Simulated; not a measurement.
# AlH8NO3Si: single points with varied inputs

How do the results and run time of AlH8NO3Si respond when the settings are drawn wide?

Computed with an electronic-structure code, Gaussian basis. Level: the settings change from run to run.

### Step 1. The molecule

The geometry comes from an earlier relaxation with PBE0-D4 in a triple-zeta def2 set; it is a stationary point, not always the lowest conformer.

SMILES `[OH][Al-]([OH])([OH])[NH2+][SiH3]`, 14 atoms, charge 0, spin multiplicity 1.

Atoms are counted from 1 here; the program's logs count them from 0.

Bond lengths: O1–Al2 1.720 Å, O1–H7 0.955 Å, Al2–O3 1.730 Å, Al2–O4 1.720 Å, Al2–N5 2.010 Å, O3–H8 0.955 Å, O4–H9 0.954 Å, N5–Si6 1.795 Å, N5–H10 1.017 Å, N5–H11 1.017 Å, Si6–H12 1.474 Å, Si6–H13 1.473 Å, Si6–H14 1.490 Å. Angles: Al2–O1–H7 121.1°, O1–Al2–O3 116.6°, O1–Al2–O4 118.4°, O1–Al2–N5 100.6°, O3–Al2–O4 117.2°, O3–Al2–N5 97.0°, O4–Al2–N5 100.5°, Al2–O3–H8 120.7°, Al2–O4–H9 121.3°, Al2–N5–Si6 111.7°, Al2–N5–H10 106.4°, Al2–N5–H11 106.1°, Si6–N5–H10 112.5°, Si6–N5–H11 112.4°, H10–N5–H11 107.2°, N5–Si6–H12 108.4°, N5–Si6–H13 108.3°, N5–Si6–H14 106.7° and more.

Geometry (Å):

```csv
atom,x (Å),y (Å),z (Å)
O1,-2.3994,-0.1761,0.0435
Al2,-0.8924,0.4230,0.6161
O3,0.0230,-0.6311,1.6374
O4,-0.7355,2.1133,0.8897
N5,0.2397,0.2112,-1.0318
Si6,1.6240,-0.8968,-0.7490
H7,-3.1917,0.3539,0.0943
H8,-0.3864,-1.3905,2.0472
H9,-0.4097,2.4526,1.7202
H10,0.5369,1.1464,-1.2978
H11,-0.3836,-0.1254,-1.7613
H12,1.0918,-2.2423,-0.4652
H13,2.4729,-0.3179,0.3069
H14,2.3976,-0.9497,-2.0214
```

### Step 2. SPW92/def2-mTZVP

This run has atoms shaken by 0.03 Å, high accuracy.

File in.yaml:

```yaml
crystal:
  periodic: [false, false, false]
  atoms:
    - {symbol: O, position_ang: [-2.388529, -0.176377, 0.015482]}
    - {symbol: Al, position_ang: [-0.910009, 0.392653, 0.573250]}
    - {symbol: O, position_ang: [0.056860, -0.634722, 1.611625]}
    - {symbol: O, position_ang: [-0.714076, 2.064191, 0.807304]}
    - {symbol: N, position_ang: [0.218652, 0.245162, -1.087009]}
    - {symbol: Si, position_ang: [1.562588, -0.931385, -0.745539]}
    - {symbol: H, position_ang: [-3.153312, 0.364927, 0.129606]}
    - {symbol: H, position_ang: [-0.386470, -1.365751, 1.980889]}
    - {symbol: H, position_ang: [-0.414373, 2.490469, 1.709084]}
    - {symbol: H, position_ang: [0.624727, 1.158216, -1.307590]}
    - {symbol: H, position_ang: [-0.385390, -0.113724, -1.701227]}
    - {symbol: H, position_ang: [1.084751, -2.190273, -0.410110]}
    - {symbol: H, position_ang: [2.437149, -0.323229, 0.284016]}
    - {symbol: H, position_ang: [2.400872, -0.968334, -2.017066]}
basis:
  gaussian: {orbitals: def2-mTZVP}
hamiltonian: {xc: {name: SPW92}}
accuracy: high
output: {forces: true}
```

Launch:

```
dft run in.yaml --threads 4 --pin off --events-out ev --progress --plain --max-ram 11315MiB
```

Log:

```text
Functional definition: SPW92
  name "SPW92"
  cite "Dirac, Proc. Camb. Phil. Soc. 26, 376 (1930) doi:10.1017/S0305004100016108"
  cite "Slater, Phys. Rev. 81, 385 (1951) doi:10.1103/PhysRev.81.385"
  cite "Perdew & Wang, Phys. Rev. B 45, 13244 (1992) doi:10.1103/PhysRevB.45.13244"
  exchange = slater_x
  correlation = pw_c
3246 factors; integrals over basis functions are off by at most 1.1e-8 eV
mean field evaluation 1: about -22099.6542 eV, gradient 1.3e2 eV
mean field evaluation 2: about -21924.9734 eV, gradient 2.9e2 eV
mean field evaluation 4: about -22124.9893 eV, gradient 3.4e1 eV
mean field evaluation 8: about -22126.9327 eV, gradient 2.5e-1 eV
mean field evaluation 16: about -22126.9240 eV, gradient 3.1e-4 eV
mean field -22126.92399705 eV, -813.1494587237 hartree, gradient 3.9e-8 eV, S^2 0.000000; 0 other end points of the search recorded, 0 dependent functions left out
the calculation of the forces begins
reference -22126.92400216 eV, -813.1494589117 hartree; 33, 33 occupied and 126, 126 virtual orbitals, 3246 factors
Total energy: -22126.92400216 eV, -813.1494589117 hartree
Atom 0 at    -2.388529    -0.176377     0.015482 Å, force     0.385748    -1.195167    -0.424441 eV/Å
Atom 1 at    -0.910009     0.392653     0.573250 Å, force     1.464884     0.136023     0.374473 eV/Å
Atom 2 at     0.056860    -0.634722     1.611625 Å, force     0.755135     1.955006    -1.331936 eV/Å
Atom 3 at    -0.714076     2.064191     0.807304 Å, force     0.805813     1.828756     2.532584 eV/Å
Atom 4 at     0.218652     0.245162    -1.087009 Å, force     3.641597     0.665388     4.401620 eV/Å
Atom 5 at     1.562588    -0.931385    -0.745539 Å, force     1.010533     2.317928    -0.610640 eV/Å
Atom 6 at    -3.153312     0.364927     0.129606 Å, force    -1.315301     0.775069     0.096763 eV/Å
Atom 7 at    -0.386470    -1.365751     1.980889 Å, force    -1.016812    -1.979325     1.014630 eV/Å
Atom 8 at    -0.414373     2.490469     1.709084 Å, force    -0.834693    -1.245946    -2.433492 eV/Å
Atom 9 at     0.624727     1.158216    -1.307590 Å, force    -0.448861     0.177847    -0.344629 eV/Å
Atom 10 at    -0.385390    -0.113724    -1.701227 Å, force    -3.319378    -1.403837    -3.952226 eV/Å
Atom 11 at     1.084751    -2.190273    -0.410110 Å, force    -0.867412    -1.956354     0.386244 eV/Å
Atom 12 at     2.437149    -0.323229     0.284016 Å, force     0.013374     0.055006     0.104789 eV/Å
Atom 13 at     2.400872    -0.968334    -2.017066 Å, force    -0.274625    -0.130394     0.186260 eV/Å
Dipole moment:     0.168650    -0.064747    -0.298640 e Å
```

Run time: 7 s. Hardware: 4 threads of Arm Neoverse V1, shared host.

Largest force 5.751 eV/Å, dipole 1.68 D.

### Step 3. r2SCAN50/STO-3G

File in.yaml:

```yaml
crystal:
  periodic: [false, false, false]
  atoms:
    - {symbol: O, position_ang: [-2.399431, -0.176125, 0.043481]}
    - {symbol: Al, position_ang: [-0.892403, 0.422994, 0.616064]}
    - {symbol: O, position_ang: [0.023018, -0.631059, 1.637434]}
    - {symbol: O, position_ang: [-0.735450, 2.113329, 0.889684]}
    - {symbol: N, position_ang: [0.239686, 0.211156, -1.031788]}
    - {symbol: Si, position_ang: [1.623960, -0.896837, -0.749030]}
    - {symbol: H, position_ang: [-3.191690, 0.353943, 0.094321]}
    - {symbol: H, position_ang: [-0.386401, -1.390474, 2.047201]}
    - {symbol: H, position_ang: [-0.409715, 2.452563, 1.720244]}
    - {symbol: H, position_ang: [0.536883, 1.146354, -1.297780]}
    - {symbol: H, position_ang: [-0.383582, -0.125379, -1.761332]}
    - {symbol: H, position_ang: [1.091834, -2.242297, -0.465177]}
    - {symbol: H, position_ang: [2.472930, -0.317895, 0.306922]}
    - {symbol: H, position_ang: [2.397560, -0.949670, -2.021442]}
basis:
  gaussian: {orbitals: STO-3G}
hamiltonian: {xc: {name: r2SCAN50}}
output: {forces: true}
```

The command is unchanged.

Log:

```text
Functional definition: r2SCAN50
  name "r2SCAN50"
  cite "Bursch, Neugebauer, Ehlert & Grimme, J. Chem. Phys. 156, 134105 (2022) doi:10.1063/5.0086040"
  cite "Furness, Kaplan, Ning, Perdew & Sun, J. Phys. Chem. Lett. 11, 8208 (2020) doi:10.1021/acs.jpclett.0c02405"
  cite "Furness, Kaplan, Ning, Perdew & Sun, J. Phys. Chem. Lett. 11, 9248 (2020) doi:10.1021/acs.jpclett.0c03077"
  parent r2scan
  parameter a = 0.5
  parameter k0 = 0.174
  parameter k1 = 0.065
  parameter a1 = 4.9479
  exchange = (1 - a)*r2scan_x(k0 = k0, k1 = k1, a1 = a1) + a*exact_x
  correlation = r2scan_c
593 factors; integrals over basis functions are off by at most 6.5e-5 eV
mean field evaluation 1: about -21953.3566 eV, gradient 3.7e1 eV
mean field evaluation 2: about -21957.0535 eV, gradient 1.7e1 eV
mean field evaluation 4: about -21957.9494 eV, gradient 4.5e-1 eV
mean field evaluation 8: about -21957.9856 eV, gradient 4.5e-3 eV
mean field -21957.98555097 eV, -806.9410853408 hartree, gradient 3.3e-5 eV, S^2 0.000000; 0 other end points of the search recorded, 0 dependent functions left out
the calculation of the forces begins
reference -21957.98555561 eV, -806.9410855115 hartree; 33, 33 occupied and 13, 13 virtual orbitals, 593 factors
Total energy: -21957.98555561 eV, -806.9410855115 hartree
Atom 0 at    -2.399431    -0.176125     0.043481 Å, force     2.960365    -1.693436    -0.188059 eV/Å
Atom 1 at    -0.892403     0.422994     0.616064 Å, force    -0.420450    -0.014249     0.857733 eV/Å
Atom 2 at     0.023018    -0.631059     1.637434 Å, force     1.330522     2.688210    -1.873926 eV/Å
Atom 3 at    -0.735450     2.113329     0.889684 Å, force    -1.080352    -1.378469    -2.953764 eV/Å
Atom 4 at     0.239686     0.211156    -1.031788 Å, force    -0.272325    -0.539329     1.932554 eV/Å
Atom 5 at     1.623960    -0.896837    -0.749030 Å, force     0.837679    -0.616067    -0.014874 eV/Å
Atom 6 at    -3.191690     0.353943     0.094321 Å, force    -1.369378     1.826676     0.458054 eV/Å
Atom 7 at    -0.386401    -1.390474     2.047201 Å, force    -1.621980    -1.521407     0.585324 eV/Å
Atom 8 at    -0.409715     2.452563     1.720244 Å, force     0.831390    -0.015936     2.175258 eV/Å
Atom 9 at     0.536883     1.146354    -1.297780 Å, force     0.244841     0.717179    -0.386616 eV/Å
Atom 10 at    -0.383582    -0.125379    -1.761332 Å, force    -0.404651    -0.189650    -0.718861 eV/Å
Atom 11 at     1.091834    -2.242297    -0.465177 Å, force     0.440956     1.143725    -0.210667 eV/Å
Atom 12 at     2.472930    -0.317895     0.306922 Å, force    -0.703817    -0.492409    -0.870845 eV/Å
Atom 13 at     2.397560    -0.949670    -2.021442 Å, force    -0.772799     0.085160     1.208688 eV/Å
Dipole moment:     0.481132    -0.138086    -0.584522 e Å
```

Run time: 1.8 s. Hardware: 4 threads of Arm Neoverse V1, shared host.

Largest force 3.537 eV/Å, dipole 3.70 D.

### Step 4. SPW92/aug-pcseg-2

This run has multiplicity 3, finite nuclei.

Changes to in.yaml since step 3:

```diff
@@ -18,4 +18,5 @@
 basis:
-  gaussian: {orbitals: STO-3G}
-hamiltonian: {xc: {name: r2SCAN50}}
+  gaussian: {orbitals: aug-pcseg-2, nuclear_model: gaussian}
+magnetization: {spin_polarized: true, initial_magnetization: 2}
+hamiltonian: {xc: {name: SPW92}}
 output: {forces: true}
```

The command is unchanged.

Log:

```text
Functional definition: SPW92
  name "SPW92"
  cite "Dirac, Proc. Camb. Phil. Soc. 26, 376 (1930) doi:10.1017/S0305004100016108"
  cite "Slater, Phys. Rev. 81, 385 (1951) doi:10.1103/PhysRev.81.385"
  cite "Perdew & Wang, Phys. Rev. B 45, 13244 (1992) doi:10.1103/PhysRevB.45.13244"
  exchange = slater_x
  correlation = pw_c
1911 factors; their error is unknown
mean field evaluation 1: about -22089.9222 eV, gradient 9.7e1 eV
mean field evaluation 2: about -21440.0040 eV, gradient 2.8e2 eV
mean field evaluation 4: about -22106.4742 eV, gradient 5.4e1 eV
mean field evaluation 8: about -22122.1651 eV, gradient 1.3e1 eV
mean field evaluation 16: about -22123.6522 eV, gradient 5.8e0 eV
mean field evaluation 32: about -22123.8495 eV, gradient 2.5e-4 eV
mean field evaluation 64: about -22123.7972 eV, gradient 1.3e0 eV
mean field evaluation 96: about -22122.3278 eV, gradient 4.7e0 eV
mean field evaluation 128: about -22123.8354 eV, gradient 1.7e-1 eV
mean field -22123.84952083 eV, -813.0364738066 hartree, gradient 2.5e-6 eV, S^2 2.001247; 10 other end points of the search recorded, 0 dependent functions left out
the calculation of the forces begins
reference -22123.84959826 eV, -813.0364766521 hartree; 34, 32 occupied and 434, 436 virtual orbitals, 1911 factors
Total energy: -22123.84959826 eV, -813.0364766521 hartree
Atom 0 at    -2.399431    -0.176125     0.043481 Å, force     0.874017    -0.680453    -0.261894 eV/Å
Atom 1 at    -0.892403     0.422994     0.616064 Å, force     0.522224    -0.214456     0.088456 eV/Å
Atom 2 at     0.023018    -0.631059     1.637434 Å, force     0.158055     0.704308    -0.655181 eV/Å
Atom 3 at    -0.735450     2.113329     0.889684 Å, force    -0.349988    -0.144429    -1.099617 eV/Å
Atom 4 at     0.239686     0.211156    -1.031788 Å, force     0.101644    -0.348052     0.845777 eV/Å
Atom 5 at     1.623960    -0.896837    -0.749030 Å, force     0.093608    -0.432458     0.468880 eV/Å
Atom 6 at    -3.191690     0.353943     0.094321 Å, force    -1.157145     0.598970     0.137796 eV/Å
Atom 7 at    -0.386401    -1.390474     2.047201 Å, force    -0.319039    -0.856417     0.640153 eV/Å
Atom 8 at    -0.409715     2.452563     1.720244 Å, force     0.395548     0.500292     1.075705 eV/Å
Atom 9 at     0.536883     1.146354    -1.297780 Å, force     0.343380     1.035646    -0.261675 eV/Å
Atom 10 at    -0.383582    -0.125379    -1.761332 Å, force    -0.744947    -0.414636    -0.760500 eV/Å
Atom 11 at     1.091834    -2.242297    -0.465177 Å, force    -0.175290    -0.143192     0.006223 eV/Å
Atom 12 at     2.472930    -0.317895     0.306922 Å, force     0.144648     0.202942     0.181638 eV/Å
Atom 13 at     2.397560    -0.949670    -2.021442 Å, force     0.113285     0.191934    -0.405760 eV/Å
Dipole moment:     0.033300    -0.100523     0.152996 e Å
```

It took 79 s on 4 threads of Arm Neoverse V1, shared host; peak memory 3.8 GiB.

Largest force 1.310 eV/Å, dipole 0.89 D, ⟨S²⟩ 2.001.

### Step 5. RPBE/ANO-RCC-VTZP

Set apart from the defaults: multiplicity 3, restricted open-shell orbitals.

Changes to in.yaml since step 4:

```diff
@@ -18,5 +18,5 @@
 basis:
-  gaussian: {orbitals: aug-pcseg-2, nuclear_model: gaussian}
-magnetization: {spin_polarized: true, initial_magnetization: 2}
-hamiltonian: {xc: {name: SPW92}}
+  gaussian: {orbitals: ANO-RCC-VTZP}
+magnetization: {spin_polarized: false, initial_magnetization: 2}
+hamiltonian: {xc: {name: RPBE}}
 output: {forces: true}
```

Launched as before.

Log:

```text
Functional definition: RPBE
  name "RPBE"
  cite "Hammer, Hansen & Nørskov, Phys. Rev. B 59, 7413 (1999) doi:10.1103/PhysRevB.59.7413"
  cite "Perdew, Burke & Ernzerhof, Phys. Rev. Lett. 77, 3865 (1996) doi:10.1103/PhysRevLett.77.3865"
  parameter kappa = 0.804
  parameter beta = 0.06672455060314922
  exchange = rpbe_x(kappa = kappa, mu = beta*pi^2/3)
  correlation = pbe_c(beta = beta)
2057 factors; their error is unknown
mean field evaluation 1: about -22243.0630 eV, gradient 1.3e2 eV
mean field evaluation 2: about -21688.7749 eV, gradient 3.7e2 eV
mean field evaluation 4: about -22260.5476 eV, gradient 6.4e1 eV
mean field evaluation 8: about -22271.1939 eV, gradient 2.0e1 eV
mean field evaluation 16: about -22243.0680 eV, gradient 1.3e2 eV
mean field evaluation 32: about -22272.9078 eV, gradient 1.4e-5 eV
mean field evaluation 64: about -22270.4834 eV, gradient 1.3e1 eV
mean field evaluation 96: about -22272.0602 eV, gradient 4.4e0 eV
mean field evaluation 128: about -22272.7391 eV, gradient 7.6e0 eV
mean field evaluation 160: about -22197.2219 eV, gradient 1.2e2 eV
mean field -22272.90783977 eV, -818.5142659924 hartree, gradient 3.7e-6 eV, S^2 2.000000; 10 other end points of the search recorded, 0 dependent functions left out
the calculation of the forces begins
reference -22272.90791874 eV, -818.5142688945 hartree; 34, 32 occupied and 266, 268 virtual orbitals, 2057 factors
Total energy: -22272.90791874 eV, -818.5142688945 hartree
Relativity: scalar
Atom 0 at    -2.399431    -0.176125     0.043481 Å, force    -0.119791    -0.939435    -0.604627 eV/Å
Atom 1 at    -0.892403     0.422994     0.616064 Å, force     0.362062    -0.168525     0.062206 eV/Å
Atom 2 at     0.023018    -0.631059     1.637434 Å, force     0.602115     0.055937     0.102995 eV/Å
Atom 3 at    -0.735450     2.113329     0.889684 Å, force    -0.167663     0.861956    -0.822536 eV/Å
Atom 4 at     0.239686     0.211156    -1.031788 Å, force    -0.345173     0.134091     0.349740 eV/Å
Atom 5 at     1.623960    -0.896837    -0.749030 Å, force     1.115800    -0.902143     0.128703 eV/Å
Atom 6 at    -3.191690     0.353943     0.094321 Å, force    -1.104991     0.524304     0.150095 eV/Å
Atom 7 at    -0.386401    -1.390474     2.047201 Å, force    -0.347921    -0.765934     0.665236 eV/Å
Atom 8 at    -0.409715     2.452563     1.720244 Å, force     0.306139     0.510996     1.039488 eV/Å
Atom 9 at     0.536883     1.146354    -1.297780 Å, force     0.270424     0.826756    -0.296708 eV/Å
Atom 10 at    -0.383582    -0.125379    -1.761332 Å, force    -0.572286    -0.288378    -0.679785 eV/Å
Atom 11 at     1.091834    -2.242297    -0.465177 Å, force    -0.159306    -0.145082     0.052042 eV/Å
Atom 12 at     2.472930    -0.317895     0.306922 Å, force     0.111724     0.136845     0.161670 eV/Å
Atom 13 at     2.397560    -0.949670    -2.021442 Å, force     0.048866     0.158613    -0.308519 eV/Å
Dipole moment:     0.068422    -0.115644     0.120303 e Å
```

Run time: 82 s. Hardware: 4 threads of Arm Neoverse V1, shared host; peak memory 1.3 GiB.

Largest force 1.441 eV/Å, dipole 0.87 D.

### Step 6. revPBE0/def2-mTZVP

Options: charge -1, multiplicity 2.

Changes to in.yaml since step 5:

```diff
@@ -18,5 +18,6 @@
 basis:
-  gaussian: {orbitals: ANO-RCC-VTZP}
-magnetization: {spin_polarized: false, initial_magnetization: 2}
-hamiltonian: {xc: {name: RPBE}}
+  gaussian: {orbitals: def2-mTZVP}
+total_charge: -1
+magnetization: {spin_polarized: true, initial_magnetization: 1}
+hamiltonian: {xc: {name: revPBE0}}
 output: {forces: true}
```

Launched as before.

Log:

```text
Functional definition: revPBE0
  name "revPBE0"
  cite "Zhang & Yang, Phys. Rev. Lett. 80, 890 (1998) doi:10.1103/PhysRevLett.80.890"
  cite "Adamo & Barone, J. Chem. Phys. 110, 6158 (1999) doi:10.1063/1.478522"
  cite "Perdew, Burke & Ernzerhof, Phys. Rev. Lett. 77, 3865 (1996) doi:10.1103/PhysRevLett.77.3865"
  parameter a = 0.25
  parameter kappa = 1.245
  parameter beta = 0.06672455060314922
  exchange = (1 - a)*pbe_x(kappa = kappa, mu = beta*pi^2/3) + a*exact_x
  correlation = pbe_c(beta = beta)
1420 factors; their error is unknown
mean field evaluation 1: about -22227.0951 eV, gradient 5.4e1 eV
mean field evaluation 2: about -22212.8393 eV, gradient 8.3e1 eV
mean field evaluation 4: about -22236.7681 eV, gradient 2.9e0 eV
mean field evaluation 8: about -22236.8077 eV, gradient 8.3e-2 eV
mean field evaluation 16: about -22236.9270 eV, gradient 8.2e-4 eV
mean field evaluation 32: about -22236.6622 eV, gradient 5.4e0 eV
mean field -22236.92699115 eV, -817.1919941941 hartree, gradient 1.2e-5 eV, S^2 0.751899; 3 other end points of the search recorded, 0 dependent functions left out
the calculation of the forces begins
reference -22236.92704721 eV, -817.1919962545 hartree; 34, 33 occupied and 125, 126 virtual orbitals, 1420 factors
Total energy: -22236.92704721 eV, -817.1919962545 hartree
Atom 0 at    -2.399431    -0.176125     0.043481 Å, force    -0.607268    -0.428859     0.001048 eV/Å
Atom 1 at    -0.892403     0.422994     0.616064 Å, force     0.700351    -0.210631    -0.775537 eV/Å
Atom 2 at     0.023018    -0.631059     1.637434 Å, force     0.167339     0.007393     0.698050 eV/Å
Atom 3 at    -0.735450     2.113329     0.889684 Å, force    -0.339125     0.708322     0.068128 eV/Å
Atom 4 at     0.239686     0.211156    -1.031788 Å, force    -0.714672     0.176839     0.888371 eV/Å
Atom 5 at     1.623960    -0.896837    -0.749030 Å, force     1.041350    -0.610940    -0.256213 eV/Å
Atom 6 at    -3.191690     0.353943     0.094321 Å, force    -0.232889     0.226453     0.039028 eV/Å
Atom 7 at    -0.386401    -1.390474     2.047201 Å, force    -0.167055    -0.238840     0.041534 eV/Å
Atom 8 at    -0.409715     2.452563     1.720244 Å, force     0.151047     0.041612     0.286506 eV/Å
Atom 9 at     0.536883     1.146354    -1.297780 Å, force     0.348234     0.544319    -0.293180 eV/Å
Atom 10 at    -0.383582    -0.125379    -1.761332 Å, force    -0.263739    -0.292093    -0.606556 eV/Å
Atom 11 at     1.091834    -2.242297    -0.465177 Å, force    -0.281575    -0.165748    -0.020560 eV/Å
Atom 12 at     2.472930    -0.317895     0.306922 Å, force     0.048778     0.264791     0.127765 eV/Å
Atom 13 at     2.397560    -0.949670    -2.021442 Å, force     0.149222    -0.022619    -0.198384 eV/Å
Dipole moment:    -0.526540     0.226255     0.370211 e Å
```

It took 8 s on 4 threads of Arm Neoverse V1, shared host.

Largest force 1.234 eV/Å, ⟨S²⟩ 0.752.

### Step 7. B3LYP/def2-SVP

Options: D3(BJ) dispersion, the search for lower states set to full.

Changes to in.yaml since step 6:

```diff
@@ -18,6 +18,4 @@
 basis:
-  gaussian: {orbitals: def2-mTZVP}
-total_charge: -1
-magnetization: {spin_polarized: true, initial_magnetization: 1}
-hamiltonian: {xc: {name: revPBE0}}
-output: {forces: true}
+  gaussian: {orbitals: def2-SVP}
+hamiltonian: {xc: {name: B3LYP}, dispersion: d3bj}
+scf: {lower_state_search: full}
```

The command is unchanged.

Log:

```text
Functional definition: B3LYP
  name "B3LYP"
  cite "Stephens, Devlin, Chabalowski & Frisch, J. Phys. Chem. 98, 11623 (1994) doi:10.1021/j100096a001"
  cite "Becke, Phys. Rev. A 38, 3098 (1988) doi:10.1103/PhysRevA.38.3098"
  cite "Lee, Yang & Parr, Phys. Rev. B 37, 785 (1988) doi:10.1103/PhysRevB.37.785"
  cite "Vosko, Wilk & Nusair, Can. J. Phys. 58, 1200 (1980) doi:10.1139/p80-159"
  parameter a0 = 0.2
  parameter ax = 0.72
  parameter ac = 0.81
  exchange = (1 - a0 - ax)*slater_x + ax*b88_x + a0*exact_x
  correlation = (1 - ac)*vwn_rpa_c + ac*lyp_c
1487 factors; their error is unknown
mean field evaluation 1: about -22214.5520 eV, gradient 1.0e2 eV
mean field evaluation 2: about -22184.4897 eV, gradient 1.6e2 eV
mean field evaluation 4: about -22232.3627 eV, gradient 7.6e0 eV
mean field evaluation 8: about -22232.4722 eV, gradient 1.0e-1 eV
mean field evaluation 16: about -22232.5784 eV, gradient 2.0e-4 eV
mean field -22232.57843809 eV, -817.0321878170 hartree, gradient 4.5e-5 eV, S^2 0.000000; 0 other end points of the search recorded, 0 dependent functions left out
reference -22232.57873847 eV, -817.0321988556 hartree; 33, 33 occupied and 99, 99 virtual orbitals, 1487 factors
Total energy: -22233.14603601 eV, -817.0530466558 hartree
```

Wall time 1.9 s (4 threads of Arm Neoverse V1, shared host).

(Part 1 of 2 ends here.)
